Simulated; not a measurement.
**Mo3C2 (P-3m1): cell relaxations under several functionals in Python**

Wanted for Mo3C2 (P-3m1): cell relaxations under several functionals.

All numbers are computed with an electronic-structure code, driven from Python. The levels of theory stand in the script.

## (1) The structure

It takes space group P-3m1 (No. 164, trigonal). The conventional cell has a = 3.044 Å, b = 3.044 Å, c = 7.358 Å, α = 90.00°, β = 90.00°, γ = 120.00°. Around Mo (site symmetry 3m) lie 3 C at 2.11 Å. Mo (site symmetry -3m) is surrounded by 6 C at 2.20 Å. Around C (site symmetry 3m) lie 6 Mo at 2.11 to 2.20 Å.

No structure file is read: the coordinates are typed or built in the script.

## (2) Script

mo3c2_lattice.py

```python
"""How the lattice of Mo3C2 depends on the functional."""

import warnings

import dft as az
import numpy as np
from pymatgen.core import Lattice, Structure
from pymatgen.io.ase import AseAtomsAdaptor

def edges_and_angles(cell):
    cell = np.asarray(cell)
    a, b, c = np.linalg.norm(cell, axis=1)
    cosines = cell[1] @ cell[2] / (b * c), cell[0] @ cell[2] / (a * c), cell[0] @ cell[1] / (a * b)
    return (a, b, c, *np.degrees(np.arccos(cosines)))

warnings.simplefilter("ignore", az.DeckWarning)

pmg_structure = Structure(
    Lattice([(3.044109, 0.0, 0.0), (-1.522055, 2.636276, 0.0), (0.0, 0.0, 7.35794)]),
    ["Mo", "Mo", "Mo", "C", "C"],
    [
        (1 / 3, 2 / 3, 0.161457),
        (2 / 3, 1 / 3, 0.838543),
        (0.0, 0.0, 0.5),
        (1 / 3, 2 / 3, 0.680835),
        (2 / 3, 1 / 3, 0.319165),
    ],
)
mo3c2 = az.Crystal.from_ase(AseAtomsAdaptor.get_atoms(pmg_structure))

job = (
    mo3c2.calculation()
    .kpoints(length=20)
    .occupations(az.OccupationsMethod.FERMI_DIRAC, width=100 * az.meV)
    .relax(cell=True)
)

levels = [("lda", "none"), ("pbesol", "d3bj"), ("pbesol", "none")]
print("level            a       b       c    alpha   beta  gamma  V/atom  steps")
for name, dispersion in levels:
    seen = []
    run = job.functional(name, dispersion=dispersion).session().plan()
    done = run.execute(on_event=lambda e: seen.append(e) if e["event"] == "relax_step" else None)
    cell = done.lattice.cell_ang
    label = name if dispersion == "none" else f"{name}+{dispersion}"
    print("{:13s} {:7.4f} {:7.4f} {:7.4f} {:6.2f} {:6.2f} {:6.2f}".format(label, *edges_and_angles(cell)), f"{abs(np.linalg.det(cell)) / len(done.lattice.sites):7.3f} {len(seen):5d}")
```

## (3) The calls as engine input

The package turns the script's settings into the engine's input (first run):

```yaml
crystal:
  lattice:
    - [3.044109, 0.0, 0.0]
    - [-1.522055, 2.636276, 0.0]
    - [0.0, 0.0, 7.35794]
  atoms:
    - { symbol: Mo, position: [0.3333333333333333, 0.6666666666666666, 0.161457] }
    - { symbol: Mo, position: [0.6666666666666665, 0.3333333333333333, 0.838543] }
    - { symbol: Mo, position: [0.0, 0.0, 0.5] }
    - { symbol: C, position: [0.3333333333333333, 0.6666666666666666, 0.680835] }
    - { symbol: C, position: [0.6666666666666665, 0.3333333333333333, 0.319165] }
kpoints:
  mp_grid:
    grid: [8, 8, 3]
hamiltonian:
  xc: lda
  dispersion: none
scf:
  occupations:
    method: fermi_dirac
    width: 0.1
relax:
  cell: {}
```

## (4) Launch

Started as:

```bash
> python mo3c2_lattice.py
```

Output:

```text
level            a       b       c    alpha   beta  gamma  V/atom  steps
lda            2.9929  2.9929  7.2224  90.00  90.00 120.00  11.206     9
pbesol+d3bj    2.9860  2.9860  7.2112  90.00  90.00 120.00  11.137     9
pbesol         3.0089  3.0089  7.2612  90.00  90.00 120.00  11.386     7
```

Run time: 61 s. Hardware: 1 thread of Arm Neoverse V2, shared host; peak memory 0.5 GiB.

## (5) Inputs of later runs

The engine's inputs for the other runs:

Run 2, against run 1:

```diff
@@ -16,2 +16,2 @@
-  xc: lda
-  dispersion: none
+  xc: pbesol
+  dispersion: d3bj
```

Run 3, against run 1:

```diff
@@ -16 +16 @@
-  xc: lda
+  xc: pbesol
```

## (6) What each run gave

The 3 runs, in the order started:

| run | functional | dispersion | energy (eV/atom) | final volume (Å³/atom) | pressure (GPa) | SCF cycles in all | CPU time (s) |
| --- | --- | --- | --- | --- | --- | --- | --- |
| 1 | lda | none | -3002.9967 | 11.21 | 0.00 | 60 | 21 |
| 2 | pbesol | d3bj | -3037.7237 | 11.14 | 0.00 | 61 | 22 |
| 3 | pbesol | none | -3037.2378 | 11.39 | -0.05 | 49 | 17 |

Energies are free energies F = E - TS of the smeared occupations. Totals under unlike functionals or potentials can't be compared directly.

## (7) Path of the relaxation of run 1

Relaxation path:

| step | E - E(step 1) (eV/cell) | largest force component (eV/Å) | pressure (GPa) | volume (Å³) |
| --- | --- | --- | --- | --- |
| 1 | 0.0000 | 0.4801 | -16.18 | 59.05 |
| 2 | 0.2455 | 2.4994 | 18.88 | 52.89 |
| 3 | -0.1576 | 0.1216 | -2.63 | 56.46 |
| 4 | -0.1623 | 0.0421 | 0.19 | 56.00 |
| 5 | -0.1624 | 0.0158 | 0.02 | 56.03 |
| 6 | -0.1624 | 0.0001 | 0.00 | 56.04 |
| 7 | -0.1588 | 0.0001 | -0.08 | 56.04 |
| 8 | -0.1589 | 0.0000 | 0.00 | 56.03 |
| 9 | -0.1588 | 0.0000 | 0.00 | 56.03 |

Step 1 is the start. Steps 7, 9 each repeat the geometry before them on a plane-wave basis chosen anew, so the energy can jump there without any move. Step 2 was tried and not accepted.

|  | before | after | change |
| --- | --- | --- | --- |
| a (Å) | 3.044 | 2.993 | -1.7 % |
| b (Å) | 3.044 | 2.993 | -1.7 % |
| c (Å) | 7.358 | 7.222 | -1.8 % |
| volume (Å³/atom) | 11.81 | 11.21 | -5.1 % |
| shortest distance (Å) | 2.106 | 2.071 | -1.7 % |
| space group (0.01 Å) | P-3m1 | P-3m1 | same |

The run keeps the 12 symmetry operations of the start, so it could not have lowered the symmetry.

## (8) Path of the relaxation of run 3

The steps of the relaxation:

```
step  E - E(step 1) (eV/cell)  largest force component (eV/Å)  pressure (GPa)  volume (Å³)
   1                   0.0000                          0.3738          -11.31        59.05
   2                   0.1373                          1.7088           12.64        54.53
   3                  -0.0782                          0.1015           -1.49        57.16
   4                  -0.0800                          0.0328            0.06        56.91
   5                  -0.0800                          0.0110            0.03        56.92
   6                  -0.0800                          0.0001            0.00        56.93
   7                  -0.0777                          0.0001           -0.05        56.93
```

Step 1 is the start. Step 7 repeats the geometry before it on a plane-wave basis chosen anew for that cell, so its energy need not be comparable with the rows above. Step 2 was tried and not accepted.

|  | before | after | change |
| --- | --- | --- | --- |
| a (Å) | 3.044 | 3.009 | -1.2 % |
| b (Å) | 3.044 | 3.009 | -1.2 % |
| c (Å) | 7.358 | 7.261 | -1.3 % |
| volume (Å³/atom) | 11.81 | 11.39 | -3.6 % |
| shortest distance (Å) | 2.106 | 2.081 | -1.2 % |
| space group (0.01 Å) | P-3m1 | P-3m1 | same |

Forces and stress were held to the start's 12 operations: a distortion of lower symmetry was not tested.

## (9) Summary of results

```
      quantity                                          value
 runs compared                                              3
relaxed volume  11.14 (pbesol d3bj) to 11.39 Å³/atom (pbesol)
```

From smallest to largest: PBEsol+D3BJ (11.14 Å³ an atom, -5.7 % against the start), LDA (11.21 Å³ an atom, -5.1 % against the start) and PBEsol (11.39 Å³ an atom, -3.6 % against the start). The spread is 2.2 % in volume. In run 1, over 5 moves the cell shrank by 5.1 % in volume, and the space group stayed P-3m1. In run 3, the volume shrank by 3.6 % over 4 moves, and the space group stayed P-3m1. For a metal this k-point mesh is coarse: on a finer one energies can move by several to tens of meV an atom and pressures by half a GPa or more, differences at one mesh by less. This cell is a computed structure, which may not be the phase found in nature.
